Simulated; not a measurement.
# 2 structures of Li5Mg: ranking of polymorphs by energy from a Python script

Which structure of Li5Mg is lowest? A script is to give a ranking of polymorphs by energy; the system is 2 structures of Li5Mg.

All numbers are computed with the Python package of the program. Level of theory: DFT LDA, plane waves, PAW.

### 1 The structure

Li5Mg P-6m2: The structure is hexagonal, space group P-6m2 (No. 187). Conventional cell: a = 3.062 Å, b = 3.062 Å, c = 15.323 Å, α = 90.00°, β = 90.00°, γ = 120.00°. Li (site symmetry 3m) is surrounded by 9 Li at 3.06 to 3.07 Å and 3 Mg at 3.15 Å. Li (site symmetry 3m) is surrounded by 12 Li at 3.06 to 3.11 Å. Li (site symmetry -6m2) is surrounded by 12 Li at 3.06 to 3.11 Å.

Li5Mg P-62m: Symmetry: P-62m, No. 189, hexagonal system. The conventional cell has a = 5.274 Å, b = 5.274 Å, c = 5.053 Å, α = 90.00°, β = 90.00°, γ = 120.00°. Li (site symmetry m2m) is surrounded by 10 Li at 3.04 to 3.08 Å and 2 Mg at 3.07 Å. Li (site symmetry -6) is surrounded by 9 Li at 3.05 to 3.08 Å and 3 Mg at 3.05 Å. Mg (site symmetry -62m) has 12 Li at 3.05 to 3.07 Å as nearest neighbours.

The script holds or builds the structure itself.

### 2 Script

The input, polymorphs_li5mg.py:

```python
"""Relative energies of Li5Mg phases, at the given cells."""

import dft as az
import numpy as np
import spglib


def solve(name, crystal):
    calc = (
        crystal.calculation()
        .functional(az.Functional.LDA)
        .scf(tolerance=1e-07)
        .basis(510)  # plane waves up to this kinetic energy
        .kpoints(spacing=0.27)
        .occupations("fermi_dirac", width=0.05)  # fractional filling near the Fermi level
        .stress()  # positive in compression
        .band_table()
    )
    return calc.run(threads=1)


def space_group(outcome):
    sites = outcome.report["lattice"]["sites"]
    kinds = sorted({site["symbol"] for site in sites})
    cell = (outcome.lattice.cell_ang, [site["position_frac"] for site in sites], [kinds.index(site["symbol"]) for site in sites])
    return spglib.get_spacegroup(cell, symprec=0.01)


def volume_per_atom(outcome):
    return abs(np.linalg.det(outcome.lattice.cell_ang)) / len(outcome.lattice.sites)


def main() -> None:
    phases = {}
    p_6m2 = (
        az.Lattice.of((3.06219, 0.0, 0.0), (-1.53109, 2.65193, 0.0), (0.0, 0.0, 15.32283))
        .atom("Li", (2 / 3, 1 / 3, 0.16976))
        .atom("Li", (0.0, 0.0, 0.33337))
        .atom("Li", (2 / 3, 1 / 3, 0.5))
        .atom("Li", (0.0, 0.0, 0.66663))
        .atom("Li", (2 / 3, 1 / 3, 0.83024))
        .atom("Mg", (0.0, 0.0, 0.0))
    )
    phases["P-6m2"] = p_6m2
    p_62m = (
        az.Lattice.of((5.27413, 0.0, 0.0), (-2.63706, 4.56753, 0.0), (0.0, 0.0, 5.0532))
        .atom("Li", (0.33225, 0.0, 0.0))
        .atom("Li", (2 / 3, 1 / 3, 0.5))
        .atom("Li", (0.66775, 0.66775, 0.0))
        .atom("Li", (1 / 3, 2 / 3, 0.5))
        .atom("Li", (0.0, 0.33225, 0.0))
        .atom("Mg", (0.0, 0.0, 0.5))
    )
    phases["P-62m"] = p_62m

    done = {}
    for name, crystal in phases.items():
        try:
            done[name] = solve(name, crystal)
        except az.NonConvergedError as error:
            print(name, "did not converge:", str(error)[:120])

    energy = {name: o.report["energy_sigma0_ev"] / len(o.lattice.sites) for name, o in done.items()}
    lowest = min(energy.values())
    rows = [(name, len(o.lattice.sites), 1000 * (energy[name] - lowest), space_group(o), volume_per_atom(o)) for name, o in done.items()]
    rows.sort(key=lambda row: row[2])
    print("     phase       atoms  dE (meV/atom)  space group  V (A^3/atom)")
    for row in rows:
        print(f"{str(row[0]):>10}  {row[1]:10d}  {row[2]:13.1f}  {str(row[3]):>11}  {row[4]:12.3f}")
    print("lowest in energy:", rows[0][0])


if __name__ == "__main__":
    main()
```

### 3 What the engine is handed

The engine receives this input (first run):

```yaml
crystal:
  lattice:
    - [3.06219, 0.0, 0.0]
    - [-1.53109, 2.65193, 0.0]
    - [0.0, 0.0, 15.32283]
  atoms:
    - { symbol: Li, position: [0.6666666666666666, 0.3333333333333333, 0.16976] }
    - { symbol: Li, position: [0.0, 0.0, 0.33337] }
    - { symbol: Li, position: [0.6666666666666666, 0.3333333333333333, 0.5] }
    - { symbol: Li, position: [0.0, 0.0, 0.66663] }
    - { symbol: Li, position: [0.6666666666666666, 0.3333333333333333, 0.83024] }
    - { symbol: Mg, position: [0.0, 0.0, 0.0] }
basis:
  ecutwfc: 510.0
kpoints:
  mp_grid:
    kspacing: 0.27
hamiltonian:
  xc: lda
scf:
  convergence:
    dr2_threshold: 1.0e-07
  occupations:
    method: fermi_dirac
    width: 0.05
output:
  stress: true
  eigenvalues: true
```

### 4 The run

Run with:

```sh
$ python polymorphs_li5mg.py
```

The program printed:

```text
DeckWarning: output.stress: scf.convergence.dr2_threshold = 1e-7 eV (the SCF's general default) is looser than the 6e-10 eV advised for a printed stress (1e-10 eV for each atom of the cell: 6). What an SCF threshold leaves in a stress goes as its square root, and in the free energy as the threshold itself, and one threshold admits the most on a small cell: of the crystals measured, under no hybrid functional and no lock of the moments, on runs that ended without the residual-converged pass, on stresses that held no estimate of that error, the worst erred by over 100 MPa in a component at 1e-7 eV an atom and by under 5 at 1e-10. Set scf.convergence.dr2_threshold to 6e-10 eV or tighter. The [...]
     phase       atoms  dE (meV/atom)  space group  V (A^3/atom)
     P-62m           6            0.0  P-62m (189)        20.288
     P-6m2           6           10.7  P-6m2 (187)        20.739
lowest in energy: P-62m
```

(Warnings from the package without file and line, shortened.)

Run time: 9.3 s. Hardware: 1 thread of Arm Neoverse V2, shared host; peak memory 0.41 GiB.

### 5 What changed from run to run

The engine's inputs for the other runs:

Run 2, against run 1:

```diff
@@ -3,3 +3,3 @@
-    - [3.06219, 0.0, 0.0]
-    - [-1.53109, 2.65193, 0.0]
-    - [0.0, 0.0, 15.32283]
+    - [5.27413, 0.0, 0.0]
+    - [-2.63706, 4.56753, 0.0]
+    - [0.0, 0.0, 5.0532]
@@ -7,2 +7 @@
-    - { symbol: Li, position: [0.6666666666666666, 0.3333333333333333, 0.16976] }
-    - { symbol: Li, position: [0.0, 0.0, 0.33337] }
+    - { symbol: Li, position: [0.33225, 0.0, 0.0] }
@@ -10,3 +9,4 @@
-    - { symbol: Li, position: [0.0, 0.0, 0.66663] }
-    - { symbol: Li, position: [0.6666666666666666, 0.3333333333333333, 0.83024] }
-    - { symbol: Mg, position: [0.0, 0.0, 0.0] }
+    - { symbol: Li, position: [0.66775, 0.66775, 0.0] }
+    - { symbol: Li, position: [0.3333333333333333, 0.6666666666666666, 0.5] }
+    - { symbol: Li, position: [0.0, 0.33225, 0.0] }
+    - { symbol: Mg, position: [0.0, 0.0, 0.5] }
```

### 6 The runs side by side

One row for each of the 2 runs:

| run | space group | energy from run 2 (meV/atom) | pressure (GPa) | SCF cycles | CPU time (s) |
| --- | --- | --- | --- | --- | --- |
| 1 | P-6m2 | 10.68 | -1.07 | 6 | 4.2 |
| 2 | P-62m | 0.00 | -1.12 | 6 | 4.5 |

Energies are extrapolated to zero smearing width, as in the script. 

### 7 What came out

```
        quantity          value
   runs compared              2
          lowest  run 2 (P-62m)
next above it by  10.7 meV/atom
```

What this shows: By space group at the end of each run: P-62m (+0 meV an atom, 20.3 Å³) and P-6m2 (+11 meV an atom, 20.7 Å³). What to keep in mind:
- For the metals among these phases the mesh is modest: their energies are good to some meV an atom at best.
- The cells come from databases of deposited and of computed structures, and not all need be stable phases.
- The ranking holds among these structures alone, at zero temperature; the ground state may be another structure. Differences under a few tens of meV an atom lie within the error of mesh and functional.
